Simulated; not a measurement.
# CdPbO3: further runs on a relaxed guess, part 2 of 3

Aim: for this structure of CdPbO3, compute bands, density of states and charges, tighten the relaxation, test it by its phonons and repeat the electronic structure at other levels of theory.

DFT PBE, scalar-relativistic, plane waves, PAW. Earlier steps stand in the parts before.

## 3. A stricter relaxation, on the response runs' mesh and smearing

File input.yaml:

```yaml
crystal:
  lattice:
    - [3.9494540432, 0.0, 0.0]
    - [0.0, 3.9494540432, 0.0]
    - [0.0, 0.0, 5.3420254371]
  atoms:
    - { symbol: Cd, position: [0.5, 0.5, 0.3281626542] }
    - { symbol: Pb, position: [0.0, 0.0, 0.9257403482] }
    - { symbol: O, position: [0.5, 0.0, 0.1016732107] }
    - { symbol: O, position: [0.0, 0.5, 0.1016732107] }
    - { symbol: O, position: [0.0, 0.0, 0.5427505863] }
basis:
  ecutwfc: 420
kpoints:
  mp_grid: { grid: [10, 10, 8] }
hamiltonian:
  xc: pbe
scf:
  occupations: { method: fermi_dirac, width: 0.15 }
output:
  forces: true
  stress: true
  eigenvalues: true
relax:
  adjacent_minimum: "off"
  f_tol: 0.001
  max_steps: 60
  cell: { stress_tol: 0.01 }
```

On the command line:

```bash
> dft run input.yaml --threads 1 --pin off --max-ram 2560MiB --backend cpu --events-out ev --progress --plain --runs-dir out
```

The log of the run:

```text
Warning: RAYON_NUM_THREADS=1 ignored (pool sized by the plan → 1); use --threads N
band count auto-derived: 33 (N_el = 52.0; filled up to band 26; 32 by the electrons, moments and atoms)
Engine: dft, aarch64-unknown-linux-gnu
Pseudopotentials: kind: paw
Pseudopotential: Cd, paw, valence charge 20, recommended cutoff 420 eV (normal), Cd.paw
Pseudopotential: Pb, paw, valence charge 14, recommended cutoff 420 eV (normal), Pb.paw
Pseudopotential: O, paw, valence charge 6, recommended cutoff 420 eV (normal), O.paw
Functional definition: PBE
  parameter kappa = 0.804
  parameter beta = 0.06672455060314922
  exchange = pbe_x(kappa = kappa, mu = beta*pi^2/3)
  correlation = pbe_c(beta = beta)
Crystal: 5 atoms, lattice volume = 83.326 Å³
Basis set: ecut = 420 eV, 1625 PW (Γ), exchange–correlation on 54×54×72 points (8 copies of the dense FFT grid, shifted against one another)
Bands: 33, of which v1, the nominal top of the filled ones, is band 26 counted from 1 (25 counted from 0)
Symmetry: 8 space group operations
Space group: P4mm (ITA 99), of the structure as read, at distance tolerance 4.4e-5 Å
k-points: 105 of 800 (time reversal used)
Non-local potential: Cd, projectors of the file, l = 0: 3, l = 1: 2, l = 2: 2, l = 3: 1
Non-local potential: Pb, projectors of the file, l = 0: 2, l = 1: 2, l = 2: 2, l = 3: 2
Non-local potential: O, projectors of the file, l = 0: 2, l = 1: 2, l = 2: 1
PAW form: soft (Blöchl's): semilocal exchange-correlation on the pseudo side does not see the compensation charge
PAW one-centre angular grid: Cd, 590 points (default); XC on 64 Gauss nodes
PAW one-centre angular grid: Pb, 590 points (default); XC on 64 Gauss nodes
PAW one-centre angular grid: O, 110 points (default); XC on 64 Gauss nodes
Initial density: superposition of atomic densities (neutral atoms: chi_scale 0, normalization atom), corrected by the library's trained network
Initial wavefunctions: pseudopotential atomic-orbital guess
Functional: x = pbe(κ = 0.804, μ = 0.2195149727645171), c = pbe(β = 0.06672455060314922)
SCF iter   1: F=—  HF=-21859.210523 eV  |F-HF|=—  |Δ(HF+E_count)|=         —  Δρ=4.22e-3  dr2=1.60e-2  ethr=1.77e-3  ⟨swp⟩=6.2  Hψ=14403  notcnv=0  defer=2
preconditioner: auto → Kerker (q_TF=auto, 2.522 Å⁻¹)  [metal: Δε(μ)=0.100 eV  Ē_g=14.881 eV  σ=0.150 eV  W_gap=0.16  n_scr=20 (ndim 8)  ℏωp=27.0 eV  f_vac=0.126  D(μ)=0.36/eV (n_scr^D=0)]
SCF iter   2: F=—  HF=-21859.210579 eV  |F-HF|=—  |Δ(HF+E_count)|=   5.60e-5  Δρ=2.64e-3  dr2=3.91e-3  ethr=3.08e-5  ⟨swp⟩=2.1  Hψ=5411  notcnv=0  defer=2
SCF iter   3: F=—  HF=-21859.210319 eV  |F-HF|=—  |Δ(HF+E_count)|=   2.60e-4  Δρ=1.26e-3  dr2=1.99e-3  ethr=7.53e-6  ⟨swp⟩=2.0  Hψ=3818  notcnv=0  defer=2
SCF iter   4: F=—  HF=-21859.210252 eV  |F-HF|=—  |Δ(HF+E_count)|=   6.69e-5  Δρ=4.50e-4  dr2=4.19e-4  ethr=3.83e-6  ⟨swp⟩=1.0  Hψ=3360  notcnv=0  defer=2
SCF iter   5: F=—  HF=-21859.210293 eV  |F-HF|=—  |Δ(HF+E_count)|=   4.04e-5  Δρ=1.74e-4  dr2=4.97e-5  ethr=8.05e-7  ⟨swp⟩=2.5  Hψ=4996  notcnv=0  defer=2
SCF iter   6: F=—  HF=-21859.210255 eV  |F-HF|=—  |Δ(HF+E_count)|=   3.77e-5  Δρ=8.57e-5  dr2=9.08e-6  ethr=9.55e-8  ⟨swp⟩=2.1  Hψ=4647  notcnv=0  defer=2
SCF iter   7: F=—  HF=-21859.210260 eV  |F-HF|=—  |Δ(HF+E_count)|=   4.87e-6  Δρ=3.14e-5  dr2=1.59e-6  ethr=1.75e-8  ⟨swp⟩=2.0  Hψ=4326  notcnv=0  defer=2
SCF iter   8: F=—  HF=-21859.210261 eV  |F-HF|=—  |Δ(HF+E_count)|=   1.64e-6  Δρ=1.08e-5  dr2=2.03e-7  ethr=3.06e-9  ⟨swp⟩=2.0  Hψ=4753  notcnv=0  defer=2
SCF iter   9: F=-21859.210262 eV  HF=-21859.210262 eV  |F-HF|=3.13e-9  |Δ(HF+E_count)|=   1.78e-7  Δρ=5.64e-6  dr2=3.17e-8  ethr=1.92e-10  ⟨swp⟩=9.6  Hψ=16094  notcnv=0
SCF 1 converged in 9 iterations: F = -21859.210262 eV  dr2 = 3.17e-8
relax step   1: F+E_penalty+E_count = -21859.21026156 eV  Δ(F+E_penalty+E_count) = +0.000e0 eV  max|allowed force component| = 3.285e-2 eV/Å  Δτ_max = 0.0000 Å  P = +0.158 GPa  Ω = 83.326 Å³  (9 SCF iters, dr2 threshold 1.00e-7 eV, accepted)
Crystal: 5 atoms, lattice volume = 83.503 Å³
Initial density: handed on by an earlier stage of this run
Initial wavefunctions: those handed on with the density
iter 1 solved again at ethr=1.64e-7 eV; its pass at ethr=3.10e-3 eV (dr2=8.51e-5 eV) is discarded
SCF iter   1: F=—  HF=-21859.209932 eV  |F-HF|=—  |Δ(HF+E_count)|=         —  Δρ=3.31e-4  dr2=7.56e-5  ethr=1.64e-7  ⟨swp⟩=2.3  Hψ=15773  notcnv=0
preconditioner: auto → Kerker (q_TF=auto, 2.521 Å⁻¹)  [metal: Δε(μ)=0.107 eV  Ē_g=14.880 eV  σ=0.150 eV  W_gap=0.18  n_scr=20 (ndim 8)  ℏωp=27.0 eV  f_vac=0.128  D(μ)=0.36/eV (n_scr^D=0)]
SCF iter   2: F=—  HF=-21859.209842 eV  |F-HF|=—  |Δ(HF+E_count)|=   8.96e-5  Δρ=1.60e-4  dr2=2.05e-5  ethr=1.45e-7  ⟨swp⟩=2.5  Hψ=4883  notcnv=0
SCF iter   3: F=—  HF=-21859.209837 eV  |F-HF|=—  |Δ(HF+E_count)|=   5.26e-6  Δρ=5.54e-5  dr2=4.65e-6  ethr=3.94e-8  ⟨swp⟩=2.0  Hψ=4024  notcnv=0
SCF iter   4: F=—  HF=-21859.209836 eV  |F-HF|=—  |Δ(HF+E_count)|=   6.35e-7  Δρ=2.40e-5  dr2=1.23e-6  ethr=8.95e-9  ⟨swp⟩=2.3  Hψ=4805  notcnv=0
SCF iter   5: F=—  HF=-21859.209837 eV  |F-HF|=—  |Δ(HF+E_count)|=   1.14e-7  Δρ=2.42e-5  dr2=6.45e-7  ethr=2.37e-9  ⟨swp⟩=2.0  Hψ=4534  notcnv=0
SCF iter   6: F=—  HF=-21859.209837 eV  |F-HF|=—  |Δ(HF+E_count)|=   4.77e-9  Δρ=1.47e-5  dr2=2.57e-7  ethr=1.24e-9  ⟨swp⟩=2.0  Hψ=4047  notcnv=0
SCF iter   7: F=-21859.209837 eV  HF=-21859.209837 eV  |F-HF|=5.97e-9  |Δ(HF+E_count)|=   3.30e-8  Δρ=5.08e-6  dr2=4.01e-8  ethr=2.20e-10  ⟨swp⟩=5.7  Hψ=13776  notcnv=0
SCF 2 converged in 7 iterations: F = -21859.209837 eV  dr2 = 4.01e-8
relax step   2: F+E_penalty+E_count = -21859.20983660 eV  Δ(F+E_penalty+E_count) = +4.250e-4 eV  max|allowed force component| = 5.889e-3 eV/Å  Δτ_max = 0.0017 Å  P = -0.015 GPa  Ω = 83.503 Å³  energy of the carried Pulay correction = -5.014e-4 eV  (7 SCF iters, dr2 threshold 1.15e-7 eV, accepted)
Crystal: 5 atoms, lattice volume = 83.448 Å³
iter 1 solved again at ethr=6.21e-8 eV; its pass at ethr=3.10e-3 eV (dr2=3.23e-5 eV) is discarded
SCF iter   1: F=—  HF=-21859.210070 eV  |F-HF|=—  |Δ(HF+E_count)|=         —  Δρ=3.02e-4  dr2=3.30e-5  ethr=6.21e-8  ⟨swp⟩=2.5  Hψ=15707  notcnv=0
preconditioner: auto → Kerker (q_TF=auto, 2.521 Å⁻¹)  [metal: Δε(μ)=0.107 eV  Ē_g=14.881 eV  σ=0.150 eV  W_gap=0.18  n_scr=20 (ndim 8)  ℏωp=27.0 eV  f_vac=0.127  D(μ)=0.36/eV (n_scr^D=0)]
SCF iter   2: F=—  HF=-21859.209999 eV  |F-HF|=—  |Δ(HF+E_count)|=   7.07e-5  Δρ=1.55e-4  dr2=9.91e-6  ethr=6.21e-8  ⟨swp⟩=2.0  Hψ=4676  notcnv=0
SCF iter   3: F=—  HF=-21859.209994 eV  |F-HF|=—  |Δ(HF+E_count)|=   5.47e-6  Δρ=8.14e-5  dr2=4.81e-6  ethr=1.91e-8  ⟨swp⟩=2.0  Hψ=4845  notcnv=0
SCF iter   4: F=—  HF=-21859.209992 eV  |F-HF|=—  |Δ(HF+E_count)|=   1.90e-6  Δρ=2.10e-5  dr2=4.71e-7  ethr=9.25e-9  ⟨swp⟩=2.6  Hψ=4889  notcnv=0
SCF iter   5: F=—  HF=-21859.209992 eV  |F-HF|=—  |Δ(HF+E_count)|=   1.18e-8  Δρ=1.02e-5  dr2=1.80e-7  ethr=9.06e-10  ⟨swp⟩=2.2  Hψ=4307  notcnv=0
SCF iter   6: F=—  HF=-21859.209992 eV  |F-HF|=—  |Δ(HF+E_count)|=   1.42e-8  Δρ=3.54e-6  dr2=3.31e-8  ethr=3.46e-10  ⟨swp⟩=2.3  Hψ=5066  notcnv=0
SCF iter   7: F=—  HF=-21859.209992 eV  |F-HF|=—  |Δ(HF+E_count)|=   5.34e-9  Δρ=1.04e-6  dr2=2.95e-9  ethr=6.37e-11  ⟨swp⟩=2.0  Hψ=4425  notcnv=0
SCF iter   8: F=-21859.209992 eV  HF=-21859.209992 eV  |F-HF|=2.07e-10  |Δ(HF+E_count)|=   1.17e-9  Δρ=5.61e-7  dr2=6.58e-10  ethr=4.17e-12  ⟨swp⟩=5.7  Hψ=13957  notcnv=0
SCF 3 converged in 8 iterations: F = -21859.209992 eV  dr2 = 6.58e-10
relax step   3: F+E_penalty+E_count = -21859.20999197 eV  Δ(F+E_penalty+E_count) = -1.554e-4 eV  max|allowed force component| = 5.072e-3 eV/Å  Δτ_max = 0.0019 Å  P = -0.011 GPa  Ω = 83.448 Å³  energy of the carried Pulay correction = -3.468e-4 eV  (8 SCF iters, dr2 threshold 2.17e-9 eV, accepted)
[... 11 lines left out ...]
relax step   4: F+E_penalty+E_count = -21859.20994596 eV  Δ(F+E_penalty+E_count) = +4.601e-5 eV  max|allowed force component| = 1.624e-3 eV/Å  Δτ_max = 0.0009 Å  P = -0.002 GPa  Ω = 83.466 Å³  energy of the carried Pulay correction = -3.977e-4 eV  (7 SCF iters, dr2 threshold 1.61e-9 eV, accepted)
[... 10 lines left out ...]
relax step   5: F+E_penalty+E_count = -21859.20994176 eV  Δ(F+E_penalty+E_count) = +4.194e-6 eV  max|allowed force component| = 2.366e-4 eV/Å  Δτ_max = 0.0003 Å  P = +0.001 GPa  Ω = 83.468 Å³  energy of the carried Pulay correction = -4.021e-4 eV  (7 SCF iters, dr2 threshold 1.65e-10 eV, accepted)
[... 10 lines left out ...]
relax step   6: F+E_penalty+E_count = -21859.21037483 eV  Δ(F+E_penalty+E_count) = -4.331e-4 eV  max|allowed force component| = 1.971e-4 eV/Å  Δτ_max = 0.0000 Å  P = +0.009 GPa  Ω = 83.468 Å³  stress off target by 1.87e-2 GPa  SCF on the basis re-selected at this cell (its energy is not comparable with the rows above)  (7 SCF iters)
[... 11 lines left out ...]
relax step   7: F+E_penalty+E_count = -21859.21034641 eV  Δ(F+E_penalty+E_count) = +2.842e-5 eV  max|allowed force component| = 2.608e-3 eV/Å  Δτ_max = 0.0001 Å  P = -0.002 GPa  Ω = 83.478 Å³  energy of the carried Pulay correction = -3.029e-5 eV  (6 SCF iters, dr2 threshold 8.74e-10 eV, accepted)
[... 10 lines left out ...]
relax step   8: F+E_penalty+E_count = -21859.21035066 eV  Δ(F+E_penalty+E_count) = -4.249e-6 eV  max|allowed force component| = 1.005e-3 eV/Å  Δτ_max = 0.0003 Å  P = +0.000 GPa  Ω = 83.475 Å³  energy of the carried Pulay correction = -2.675e-5 eV  (6 SCF iters, dr2 threshold 4.25e-10 eV, accepted)
[... 9 lines left out ...]
relax step   9: F+E_penalty+E_count = -21859.21035094 eV  Δ(F+E_penalty+E_count) = -2.776e-7 eV  max|allowed force component| = 3.215e-4 eV/Å  Δτ_max = 0.0000 Å  P = +0.001 GPa  Ω = 83.475 Å³  energy of the carried Pulay correction = -2.649e-5 eV  (7 SCF iters, dr2 threshold 6.32e-11 eV, accepted)
iter 1 solved again at ethr=8.38e-8 eV; its pass at ethr=3.10e-3 eV (dr2=4.36e-5 eV) is discarded
SCF iter   1: F=—  HF=-21859.210444 eV  |F-HF|=—  |Δ(HF+E_count)|=         —  Δρ=4.09e-6  dr2=5.54e-9  ethr=8.38e-8  ⟨swp⟩=4.0  Hψ=24343  notcnv=0
eigensolver tolerance schedule: the retry pair's looser diagonalisation over-reported the residual by 7866.37 of it (diagonalisation noise at 0.27 of the residual, at the tolerance the schedule requests for it); recorded, not acted on — ethr = c·dr2/N_el stays at c = 1.0e-1
SCF iter   2: F=—  HF=-21859.210389 eV  |F-HF|=—  |Δ(HF+E_count)|=   5.50e-5  Δρ=3.38e-6  dr2=7.60e-9  ethr=1.06e-11  ⟨swp⟩=4.0  Hψ=8889  notcnv=0
SCF iter   3: F=—  HF=-21859.210389 eV  |F-HF|=—  |Δ(HF+E_count)|=  3.60e-10  Δρ=1.65e-6  dr2=7.54e-10  ethr=1.06e-11  ⟨swp⟩=1.5  Hψ=3518  notcnv=0
SCF iter   4: F=—  HF=-21859.210389 eV  |F-HF|=—  |Δ(HF+E_count)|=  5.89e-10  Δρ=7.89e-7  dr2=2.40e-10  ethr=1.45e-12  ⟨swp⟩=2.3  Hψ=5491  notcnv=0
SCF iter   5: F=—  HF=-21859.210389 eV  |F-HF|=—  |Δ(HF+E_count)|=  1.38e-10  Δρ=2.96e-7  dr2=4.89e-11  ethr=1.00e-12  ⟨swp⟩=1.0  Hψ=3468  notcnv=0
SCF iter   6: F=—  HF=-21859.210389 eV  |F-HF|=—  |Δ(HF+E_count)|=  3.64e-12  Δρ=1.19e-7  dr2=1.17e-11  ethr=1.00e-12  ⟨swp⟩=1.0  Hψ=3465  notcnv=0
SCF iter   7: F=-21859.210389 eV  HF=-21859.210389 eV  |F-HF|=3.64e-12  |Δ(HF+E_count)|=  1.09e-11  Δρ=1.94e-8  dr2=5.07e-13  ethr=1.00e-12  ⟨swp⟩=6.1  Hψ=17573  notcnv=0
SCF 10 converged in 7 iterations: F = -21859.210389 eV  dr2 = 5.07e-13
relax step  10: F+E_penalty+E_count = -21859.21038940 eV  Δ(F+E_penalty+E_count) = -3.846e-5 eV  max|allowed force component| = 3.129e-4 eV/Å  Δτ_max = 0.0000 Å  P = +0.001 GPa  Ω = 83.475 Å³  stress off target by 1.21e-3 GPa  SCF on the basis re-selected at this cell (its energy is not comparable with the rows above)  (7 SCF iters)
basis re-selected at this cell: Δ(F+E_penalty+E_count) = -3.846e-5 eV, ΔP = +0.000 GPa vs the last step (what re-selecting the basis moved, of the pressure what is left beyond the Pulay correction that the steps carried, after the strain that the cell walked since its last selection, with what the two solves' SCF thresholds leave and, on support functions, any second-order correction that the steps lacked; it is no measure of the basis error at this ecutwfc). This SCF's stress stands 1.21e-3 GPa from its target on what of the cell is left free (relax.cell.stress_tol is 1.00e-2 GPa) and its largest allowed force component is 3.13e-4 eV/Å (relax.f_tol is 1.00e-3 eV/Å): within both
SCF converged after 7 iterations
Free energy (F): -21859.210389 eV
Harris-Foulkes:  -21859.210389 eV  (|F-HF|=3.64e-12)
Internal energy: -21859.173313 eV  (E = F + TS)
E sigma→0 (E₀):  -21859.191851 eV
Entropy (-TS):   -0.037076 eV (-7.415 meV/atom)
Fermi energy:    7.497127 eV
--- Per-component energies (eV) ---
  E_band       = -558.037485
  E_kinetic    = 1315.401936
  E_local      = -6062.726775  (includes V_loc(G=0)·N_el)
  E_nonlocal   = 534.838167
  E_hartree    = 2641.630035
  E_xc         = -612.255558
  E_vxc        = -628.415231  (∫ρ·V_xc dr)
  E_paw        = -14974.412741  (= ΣΔE_a)
  E_vpaw       = -1000.402736  (= ΣTr[D̂ρ^β])
  E_aug_tail   = 0.007103  (compensation charges beyond the density's cutoff)
  E_ewald      = -4701.655481
  E_smearing   = -0.037076  (= −TS)
  E_closure    = -0.000000  (closes the sum)
  Σ components = -21859.210389   (vs F -21859.210389, Δ=0.00e0)
--- Forces (eV/Å), atoms counted from 1 ---
  atom   1  Cd     0.00000000    -0.00000000    -0.00004128
  atom   2  Pb    -0.00000000    -0.00000000     0.00027286
  atom   3  O     -0.00000000    -0.00000000     0.00004019
  atom   4  O      0.00000000     0.00000000     0.00004019
  atom   5  O      0.00000000    -0.00000000    -0.00031314
  max |Σ_I F_I| component: 1.19e-6 eV/Å
--- Stress (GPa, compression-positive) ---
        0.001209      -0.000000      -0.000000
       -0.000000       0.001209       0.000000
       -0.000000       0.000000       0.000081
  P = ⅓ Tr σ = 0.0008 GPa (0.008 kbar)
--- Band table (eV; the first three rows and the last of 105) ---
  k-point 0: bands = ["-93.2995", "-54.4566", "-54.3523", "-54.3523", "-10.7601", "-10.3749", "-9.8782", "-8.3212", "-8.3212", "-8.1694", "-6.9618", "-6.7370", "0.2519", "0.3540", "0.3540", "0.7561", "0.8700", "1.6039", "3.6414", "3.6414", "5.9956", "6.3572", "6.3572", "6.4420", "6.5275", "6.7977", "6.7977", "9.6022", "14.1961", "15.3097", "15.6065", "15.6065", "17.4245"]
  k-point 1: bands = ["-93.2995", "-54.4566", "-54.3523", "-54.3523", "-10.7593", "-10.3747", "-9.8597", "-8.3215", "-8.3215", "-8.1694", "-7.0028", "-6.7373", "0.2922", "0.3500", "0.3500", "0.7555", "0.8700", "1.6050", "3.6716", "3.6716", "5.5799", "6.3388", "6.3388", "6.5260", "6.7768", "6.7768", "6.9525", "9.6354", "13.8281", "15.5249", "15.6152", "15.6152", "17.4993"]
  k-point 2: bands = ["-93.2995", "-54.4566", "-54.3523", "-54.3523", "-10.7572", "-10.3741", "-9.8130", "-8.3222", "-8.3222", "-8.1693", "-7.1029", "-6.7382", "0.3404", "0.3404", "0.3907", "0.7539", "0.8699", "1.6054", "3.7476", "3.7476", "5.1323", "6.2838", "6.2838", "6.5231", "6.7344", "6.7344", "7.6640", "9.7029", "13.2200", "15.6326", "15.6347", "15.6347", "17.6961"]
  k-point 104: bands = ["-93.2995", "-54.4565", "-54.3529", "-54.3529", "-10.2377", "-10.2377", "-9.7488", "-8.3185", "-8.2646", "-7.5189", "-7.5189", "-7.1854", "-1.4026", "0.7170", "0.7174", "0.8129", "0.8129", "1.0764", "2.9207", "4.2147", "4.2147", "5.2341", "6.5644", "6.6861", "6.6861", "7.2216", "10.0126", "10.1067", "13.2939", "13.2939", "15.8771", "16.1449", "16.1449"]
--- Relaxed structure (8 steps of the walk, 8 accepted, 2 SCFs on fresh bases) ---
  F+E_penalty+E_count = -21859.21038940 eV   max|allowed force component| = 3.129e-4 eV/Å   (the final SCF, on the basis selected at the relaxed cell)
  cell:  # Å, volume = 83.4754 Å³
    - [3.9522565155309803, -2.176845148596761e-35, -9.752266265713489e-33]
    - [-2.176845148596761e-35, 3.9522565155309803, 0.0]
    - [-1.3190900284182773e-32, 0.0, 5.344020045752541]
  atoms:
    - { symbol: Cd, position: [0.5, 0.5, 0.3278877417939512] }
    - { symbol: Pb, position: [-8.289958231304074e-35, -4.118046071574423e-84, 0.9258521795163194] }
    - { symbol: O, position: [0.5, 6.681911775230489e-52, 0.10180506473840922] }
    - { symbol: O, position: [1.0935430196293764e-33, 0.5, 0.10180506473840922] }
    - { symbol: O, position: [-1.2959155293935639e-33, -6.177069107361635e-84, 0.542649959312911] }
```

Wall time 9.1 min (1 thread of Arm Neoverse N1, shared host); peak memory 0.49 GiB.

The steps of the relaxation:

```csv
step,E - E(step 1) (eV/cell),largest force component (eV/Å),pressure (GPa),volume (Å³)
1,0.0000,0.0328,0.16,83.33
2,0.0004,0.0059,-0.02,83.50
3,0.0003,0.0051,-0.01,83.45
4,0.0003,0.0016,0.00,83.47
5,0.0003,0.0002,0.00,83.47
6,-0.0001,0.0002,0.01,83.47
7,-0.0001,0.0026,0.00,83.48
8,-0.0001,0.0010,0.00,83.48
9,-0.0001,0.0003,0.00,83.48
10,-0.0001,0.0003,0.00,83.48
```

Step 1 is the start. Steps 6, 10 each repeat the geometry before them on a plane-wave basis chosen anew, so the energy can jump there without any move.

|  | before | after | change |
| --- | --- | --- | --- |
| a (Å) | 3.949 | 3.952 | +0.1 % |
| b (Å) | 3.949 | 3.952 | +0.1 % |
| c (Å) | 5.342 | 5.344 | 0.0 % |
| volume (Å³/atom) | 16.67 | 16.70 | +0.2 % |
| shortest distance (Å) | 2.046 | 2.048 | +0.1 % |
| space group (0.01 Å) | P4mm | P4mm | same |

The run keeps the 8 symmetry operations of the start, so it could not have lowered the symmetry.

(Continued in part 3 of 3.)
